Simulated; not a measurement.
**CH₆BNS: single points with varied inputs**

Aim: run CH₆BNS under a spread of inputs, and see what each costs and gives.

The runs use an electronic-structure code, Gaussian basis; the settings change from run to run.

**1. The molecule**

An earlier PBE0-D4 in a triple-zeta def2 set relaxation fixed the geometry.

SMILES `BNCS`, 10 atoms, charge 0, spin multiplicity 1.

Atoms are counted from 1 here; the program's logs count them from 0.

Bond lengths: B1–N2 1.387 Å, B1–H5 1.198 Å, B1–H6 1.195 Å, N2–C3 1.434 Å, N2–H7 1.009 Å, C3–S4 1.820 Å, C3–H8 1.090 Å, C3–H9 1.091 Å, S4–H10 1.342 Å. Angles: N2–B1–H5 118.6°, N2–B1–H6 118.8°, H5–B1–H6 122.5°, B1–N2–C3 126.2°, B1–N2–H7 119.8°, C3–N2–H7 114.0°, N2–C3–S4 115.2°, N2–C3–H8 108.4°, N2–C3–H9 111.6°, S4–C3–H8 105.3°, S4–C3–H9 107.9°, H8–C3–H9 108.0°, C3–S4–H10 96.8°.

As a file:

| atom | x (Å) | y (Å) | z (Å) |
| --- | --- | --- | --- |
| B1 | -1.4333 | 0.9369 | 0.0933 |
| N2 | -0.1231 | 0.5283 | 0.2930 |
| C3 | 0.3894 | -0.7967 | 0.0959 |
| S4 | 1.5595 | -0.9770 | -1.2870 |
| H5 | -2.2396 | 0.1255 | -0.2612 |
| H6 | -1.7166 | 2.0816 | 0.2892 |
| H7 | 0.5760 | 1.2012 | 0.5694 |
| H8 | -0.4440 | -1.4560 | -0.1458 |
| H9 | 0.8729 | -1.1792 | 0.9966 |
| H10 | 2.6418 | -0.5157 | -0.6405 |

**2. revPBE0/ANO-RCC-VTZP**

Options: atoms shaken by 0.15 Å, D3(BJ) dispersion, the search for lower states set to full.

in.yaml reads:

```yaml
crystal:
  periodic: [false, false, false]
  atoms:
    - {symbol: B, position_ang: [-1.379341, 0.994916, -0.074005]}
    - {symbol: N, position_ang: [-0.240761, 0.429368, 0.073096]}
    - {symbol: C, position_ang: [0.476995, -1.014806, -0.152028]}
    - {symbol: S, position_ang: [1.458036, -1.193314, -1.552376]}
    - {symbol: H, position_ang: [-2.411441, -0.174169, -0.137824]}
    - {symbol: H, position_ang: [-1.736599, 1.954354, 0.195255]}
    - {symbol: H, position_ang: [0.443175, 1.294518, 0.821479]}
    - {symbol: H, position_ang: [-0.486109, -1.553030, -0.022229]}
    - {symbol: H, position_ang: [0.754774, -1.272068, 1.185814]}
    - {symbol: H, position_ang: [2.831699, -0.660743, -0.839129]}
basis:
  gaussian: {orbitals: ANO-RCC-VTZP}
hamiltonian: {xc: {name: revPBE0}, dispersion: d3bj}
scf: {lower_state_search: full}
output: {forces: true}
```

The run is started by

```sh
$ dft run in.yaml --threads 2 --pin off --events-out ev --progress --plain --max-ram 4352MiB
```

Output, shortened:

```text
Functional definition: revPBE0
  name "revPBE0"
  cite "Zhang & Yang, Phys. Rev. Lett. 80, 890 (1998) doi:10.1103/PhysRevLett.80.890"
  cite "Adamo & Barone, J. Chem. Phys. 110, 6158 (1999) doi:10.1063/1.478522"
  cite "Perdew, Burke & Ernzerhof, Phys. Rev. Lett. 77, 3865 (1996) doi:10.1103/PhysRevLett.77.3865"
[...]
1444 factors; their error is unknown
[...]
mean field -14161.26860491 eV, -520.4170223779 hartree, gradient 3.5e-5 eV, S^2 0.000000; 0 other end points of the search recorded, 0 dependent functions left out
[...]
reference -14161.26867568 eV, -520.4170249784 hartree; 20, 20 occupied and 188, 188 virtual orbitals, 1444 factors
Total energy: -14161.74040014 eV, -520.4343605326 hartree
Relativity: scalar
Atom 0 at    -1.379341     0.994916    -0.074005 Å, force    -5.824679    -5.828460    -1.114800 eV/Å
Atom 1 at    -0.240761     0.429368     0.073096 Å, force     9.344106     0.692345     3.287057 eV/Å
Atom 2 at     0.476995    -1.014806    -0.152028 Å, force    -3.620729     2.203075     6.460891 eV/Å
Atom 3 at     1.458036    -1.193314    -1.552376 Å, force     3.543700     0.919500     1.733807 eV/Å
Atom 4 at    -2.411441    -0.174169    -0.137824 Å, force     1.501637     2.306045    -0.610292 eV/Å
Atom 5 at    -1.736599     1.954354     0.195255 Å, force    -1.246503     4.162078     0.885837 eV/Å
Atom 6 at     0.443175     1.294518     0.821479 Å, force    -1.660141    -3.440546    -3.208610 eV/Å
Atom 7 at    -0.486109    -1.553030    -0.022229 Å, force     0.656488    -0.477452    -1.480809 eV/Å
Atom 8 at     0.754774    -1.272068     1.185814 Å, force     0.402623     0.641936    -4.179512 eV/Å
Atom 9 at     2.831699    -0.660743    -0.839129 Å, force    -3.096502    -1.178521    -1.773569 eV/Å
Dipole moment:     0.613275    -0.018230     0.244286 e Å
```

It took 14 s on 2 threads of Intel Xeon Platinum 8375C at 2.90GHz, shared host; peak memory 0.69 GiB.

Largest force 9.930 eV/Å, dipole 3.17 D.

**3. r2SCAN50/def2-mTZVP**

This run has D3(BJ) with three-body dispersion, the search for lower states set to full.

in.yaml reads:

```yaml
crystal:
  periodic: [false, false, false]
  atoms:
    - {symbol: B, position_ang: [-1.433323, 0.936857, 0.093316]}
    - {symbol: N, position_ang: [-0.123129, 0.528296, 0.292959]}
    - {symbol: C, position_ang: [0.389368, -0.796699, 0.095906]}
    - {symbol: S, position_ang: [1.559535, -0.976988, -1.286993]}
    - {symbol: H, position_ang: [-2.239567, 0.125481, -0.261166]}
    - {symbol: H, position_ang: [-1.716564, 2.081629, 0.289229]}
    - {symbol: H, position_ang: [0.575971, 1.201151, 0.569388]}
    - {symbol: H, position_ang: [-0.443989, -1.455976, -0.145832]}
    - {symbol: H, position_ang: [0.872863, -1.179223, 0.996610]}
    - {symbol: H, position_ang: [2.641837, -0.515729, -0.640518]}
basis:
  gaussian: {orbitals: def2-mTZVP}
hamiltonian: {xc: {name: r2SCAN50}, dispersion: d3bjatm}
scf: {lower_state_search: full}
output: {forces: true}
```

The command is unchanged.

Output, shortened:

```text
Functional definition: r2SCAN50
  name "r2SCAN50"
  cite "Bursch, Neugebauer, Ehlert & Grimme, J. Chem. Phys. 156, 134105 (2022) doi:10.1063/5.0086040"
  cite "Furness, Kaplan, Ning, Perdew & Sun, J. Phys. Chem. Lett. 11, 8208 (2020) doi:10.1021/acs.jpclett.0c02405"
  cite "Furness, Kaplan, Ning, Perdew & Sun, J. Phys. Chem. Lett. 11, 9248 (2020) doi:10.1021/acs.jpclett.0c03077"
  parent r2scan
[...]
917 factors; integrals over basis functions are off by at most 9.9e-4 eV
[...]
mean field -14134.47428930 eV, -519.4323494410 hartree, gradient 6.7e-5 eV, S^2 0.000000; 0 other end points of the search recorded, 0 dependent functions left out
[...]
reference -14134.47429689 eV, -519.4323497200 hartree; 20, 20 occupied and 77, 77 virtual orbitals, 917 factors
Total energy: -14134.54212244 eV, -519.4348422631 hartree
Atom 0 at    -1.433323     0.936857     0.093316 Å, force     0.082424    -0.038906     0.007404 eV/Å
Atom 1 at    -0.123129     0.528296     0.292959 Å, force     0.077772     0.017541     0.015102 eV/Å
Atom 2 at     0.389368    -0.796699     0.095906 Å, force    -0.187920    -0.061232     0.153489 eV/Å
Atom 3 at     1.559535    -0.976988    -1.286993 Å, force     0.013192     0.045091     0.080429 eV/Å
Atom 4 at    -2.239567     0.125481    -0.261166 Å, force     0.167964     0.180988     0.077960 eV/Å
Atom 5 at    -1.716564     2.081629     0.289229 Å, force     0.058461    -0.247118    -0.043224 eV/Å
Atom 6 at     0.575971     1.201151     0.569388 Å, force    -0.243049    -0.233527    -0.092934 eV/Å
Atom 7 at    -0.443989    -1.455976    -0.145832 Å, force     0.264670     0.217243     0.102736 eV/Å
Atom 8 at     0.872863    -1.179223     0.996610 Å, force    -0.178482     0.138689    -0.266151 eV/Å
Atom 9 at     2.641837    -0.515729    -0.640518 Å, force    -0.055030    -0.018768    -0.034811 eV/Å
Dipole moment:     0.293299     0.020724     0.368328 e Å
```

Run time: 4 s. Hardware: 2 threads of Intel Xeon Platinum 8375C at 2.90GHz, shared host.

Largest force 0.357 eV/Å, dipole 2.26 D.

**4. wB97/def2-TZVPP**

Set apart from the defaults: a grid of angular degree 11, finite nuclei.

in.yaml, as its differences from that of step 3:

```diff
@@ -14,5 +14,3 @@
 basis:
-  gaussian: {orbitals: def2-mTZVP}
-hamiltonian: {xc: {name: r2SCAN50}, dispersion: d3bjatm}
-scf: {lower_state_search: full}
-output: {forces: true}
+  gaussian: {orbitals: def2-TZVPP, final_grid: {core_spheres: 5, valence_spheres: 4, degree: 11}, nuclear_model: gaussian}
+hamiltonian: {xc: {name: wB97}}
```

The command is unchanged.

Output, shortened:

```text
Functional definition: wB97
  name "wB97"
  cite "Chai & Head-Gordon, J. Chem. Phys. 128, 084106 (2008) doi:10.1063/1.2834918"
  cite "Becke, J. Chem. Phys. 107, 8554 (1997) doi:10.1063/1.475007"
[...]
  # The coefficients of nought are those of the uniform gas.
[...]
      + integral(e_c_pw_opposite_spin*poly(b97_u_opposite, 1, cos1, cos2, cos3, cos4))
1142 factors; their error is unknown
375 factors; integrals over basis functions are off by at most 2.4e-5 eV
[...]
mean field -14138.01178238 eV, -519.5623499140 hartree, gradient 4.1e-5 eV, S^2 0.000000; 0 other end points of the search recorded, 0 dependent functions left out
reference -14138.01177501 eV, -519.5623496430 hartree; 20, 20 occupied and 199, 199 virtual orbitals, 1142 factors
Total energy: -14138.01177501 eV, -519.5623496430 hartree
```

Run time: 2.8 s. Hardware: 2 threads of Intel Xeon Platinum 8375C at 2.90GHz, shared host; peak memory 0.34 GiB.

**5. RPA/cc-pVTZ-DK**

This run has charge +1, multiplicity 2, the search for lower states set to full.

in.yaml, as its differences from that of step 4:

```diff
@@ -14,3 +14,7 @@
 basis:
-  gaussian: {orbitals: def2-TZVPP, final_grid: {core_spheres: 5, valence_spheres: 4, degree: 11}, nuclear_model: gaussian}
-hamiltonian: {xc: {name: wB97}}
+  gaussian: {orbitals: cc-pVTZ-DK}
+total_charge: 1
+magnetization: {spin_polarized: true, initial_magnetization: 1}
+hamiltonian: {xc: {name: HF}}
+correlation: {method: rpa}
+scf: {lower_state_search: full}
```

The command is unchanged.

Output, shortened:

```text
Functional definition: HF
  name "HF"
  cite "Fock, Z. Phys. 61, 126 (1930) doi:10.1007/BF01340294"
  parent pbe
[...]
1182 factors; integrals over basis functions are off by at most 1.1e-3 eV
[...]
mean field -14120.83140924 eV, -518.9309828464 hartree, gradient 4.6e-6 eV, S^2 0.766232; 4 other end points of the search recorded, 0 dependent functions left out
8 core orbitals not correlated: weight in the atoms' cores, before any rotation towards them, 1.000 or more for the frozen orbitals, at most 0.000 for the correlated occupied ones
reference -14120.83140924 eV, -518.9309828464 hartree; 12, 11 occupied and 188, 189 virtual orbitals, 1182 factors
Total energy: -14142.05800438 eV, -519.7110458298 hartree
Relativity: scalar
```

Wall time 20 s (2 threads of Intel Xeon Platinum 8375C at 2.90GHz, shared host); peak memory 0.5 GiB.

⟨S²⟩ 0.766.

**6. PBEsol/cc-pVDZ**

This run has multiplicity 3, a point charge of 0.50 e beside it, relativity set to scalar.

in.yaml, as its differences from that of step 5:

```diff
@@ -14,7 +14,5 @@
 basis:
-  gaussian: {orbitals: cc-pVTZ-DK}
-total_charge: 1
-magnetization: {spin_polarized: true, initial_magnetization: 1}
-hamiltonian: {xc: {name: HF}}
-correlation: {method: rpa}
-scf: {lower_state_search: full}
+  gaussian: {orbitals: cc-pVDZ, point_charges: [{charge: 0.50, position_ang: [6.569, 0.353, -0.779]}]}
+magnetization: {spin_polarized: true, initial_magnetization: 2}
+hamiltonian: {xc: {name: PBEsol}, pseudopotentials: {relativity: scalar}}
+output: {forces: true}
```

Launched as before.

Output, shortened:

```text
Functional definition: PBEsol
  name "PBEsol"
  cite "Perdew et al., Phys. Rev. Lett. 100, 136406 (2008) doi:10.1103/PhysRevLett.100.136406"
  cite "Perdew, Burke & Ernzerhof, Phys. Rev. Lett. 77, 3865 (1996) doi:10.1103/PhysRevLett.77.3865"
  parent pbesol
[...]
1131 factors; their error is unknown
[...]
mean field -14118.50456575 eV, -518.8454729253 hartree, gradient 1.3e-5 eV, S^2 2.002325; 6 other end points of the search recorded, 0 dependent functions left out
[...]
reference -14118.50460163 eV, -518.8454742439 hartree; 21, 19 occupied and 69, 71 virtual orbitals, 1131 factors
Total energy: -14118.50460163 eV, -518.8454742439 hartree
Relativity: scalar
Atom 0 at    -1.433323     0.936857     0.093316 Å, force    -1.149416     0.200468    -0.664913 eV/Å
Atom 1 at    -0.123129     0.528296     0.292959 Å, force     1.369241    -0.951718    -0.317657 eV/Å
Atom 2 at     0.389368    -0.796699     0.095906 Å, force    -0.492034     0.477128     1.860569 eV/Å
Atom 3 at     1.559535    -0.976988    -1.286993 Å, force    -2.860730    -1.490162    -4.704812 eV/Å
Atom 4 at    -2.239567     0.125481    -0.261166 Å, force    -0.325271    -0.319318    -0.087340 eV/Å
Atom 5 at    -1.716564     2.081629     0.289229 Å, force    -0.055784     0.520710     0.171919 eV/Å
Atom 6 at     0.575971     1.201151     0.569388 Å, force     0.697701     0.509858     0.303136 eV/Å
Atom 7 at    -0.443989    -1.455976    -0.145832 Å, force    -0.405223    -0.386184    -0.332012 eV/Å
Atom 8 at     0.872863    -1.179223     0.996610 Å, force     0.537948    -0.168838     0.739563 eV/Å
Atom 9 at     2.641837    -0.515729    -0.640518 Å, force     2.711882     1.612479     3.026810 eV/Å
Dipole moment:     0.139905    -0.175415     0.163173 e Å
```

It took 7.5 s on 2 threads of Intel Xeon Platinum 8375C at 2.90GHz, shared host.

Largest force 5.704 eV/Å, dipole 1.33 D, ⟨S²⟩ 2.002.

(Part 1 of 2 ends here.)
